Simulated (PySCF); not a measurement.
# PhCHFCH2OH: NMR shifts

Wanted: the NMR shifts of PhCHFCH2OH (`OC[C@H](F)c1ccccc1`), by calculation.

The runs use PySCF 2.14.0, with density-fitted response routines of our own; the level of theory stands in each step. All values are computed, except where a source is named. Atoms are numbered from 0 throughout.

### Step 1. Starting geometry

19 atoms, charge 0, multiplicity 1; geometry from: GFN2-xTB.

Bonds of the start (Å): O0–C1 1.40, C1–C2 1.54, C2–F3 1.39, C2–C4 1.50, C4–C5 1.39, C5–C6 1.38, C6–C7 1.38, C7–C8 1.39, C8–C9 1.38, C9–C4 1.39, O0–H10 0.97, C1–H11 1.10, C1–H12 1.09, C2–H13 1.10, C5–H14 1.08, C6–H15 1.08, C7–H16 1.08, C8–H17 1.08, C9–H18 1.08.

### Step 2. NMR shieldings: PBE0/pcSseg-1

Job settings and geometry (Å):

```
{"job": {"kind": "nmr", "xc": "PBE0", "basis": "pcSseg-1"}, "charge": 0, "multiplicity": 1}
O     -3.558486     0.445854     0.339369
C     -2.254313    -0.054334     0.432874
C     -1.273437     0.695689    -0.482548
F     -1.656157     0.446797    -1.792611
C      0.142912     0.253671    -0.240820
C      0.749674    -0.690593    -1.056345
C      2.041571    -1.111350    -0.790600
C      2.729532    -0.601735     0.296255
C      2.126803     0.341557     1.112817
C      0.839880     0.770052     0.845073
H     -3.837550     0.395616    -0.583324
H     -2.217308    -1.123080     0.177965
H     -1.945538     0.073165     1.471781
H     -1.387092     1.778280    -0.341803
H      0.214139    -1.086570    -1.905771
H      2.508927    -1.841383    -1.434647
H      3.734787    -0.935690     0.506082
H      2.661773     0.745260     1.959618
H      0.370081     1.508044     1.479174
```

Level: GIAO PBE0/pcSseg-1 NMR shielding, non-relativistic, gas phase.

Predict these results of the whole session: ¹³C shifts against TMS (PBE0/pcSseg-1, means over atoms taken as alike); ¹H shifts against TMS (PBE0/pcSseg-1, means over atoms taken as alike); ¹⁷O shifts against H2O (PBE0/pcSseg-1); ¹⁹F shifts against CFCl3 (PBE0/pcSseg-1).

The runs gave:

| quantity | value |
| --- | --- |
| ¹³C shifts against TMS (PBE0/pcSseg-1, means over atoms taken as alike) | 143.9, 134.1, 133.4, 129.7, 101.9, 75.8 ppm |
| ¹H shifts against TMS (PBE0/pcSseg-1, means over atoms taken as alike) | 7.72, 7.62, 7.61, 5.86, 4.01, 3.74, 1.69 ppm |
| ¹⁷O shifts against H2O (PBE0/pcSseg-1) | 34.5 ppm |
| ¹⁹F shifts against CFCl3 (PBE0/pcSseg-1) | -232.8 ppm |
| measured, and computed on the same scale | F3 δ -180.0, -232.8 ppm |

The one measured ¹⁹F shift is missed by -52.8 ppm (computed less measured, unscaled). Vibration, temperature and solvent are missing from the calculation, and it holds one conformer, so part of the miss against the measured shifts is not the functional's. NICS(1)zz of -29 ppm above the planar ring from C4 marks a diatropic (aromatic) ring current.

**Sources of the measured values.**

G. Saielli, R. Bini, A. Bagno, Computational 19F NMR. 2. Organic compounds, RSC Adv. 2014, ESI (exp. from Berger-Braun-Kalinowski 1994 and Everett 1995) reports: ¹⁹F shift of F3 against CFCl3 (phase not stated) -180 ppm.

Cost: the PBE0/pcSseg-1 NMR shielding run behind this (19 atoms in its input) took 39 s on one thread (processor not recorded).
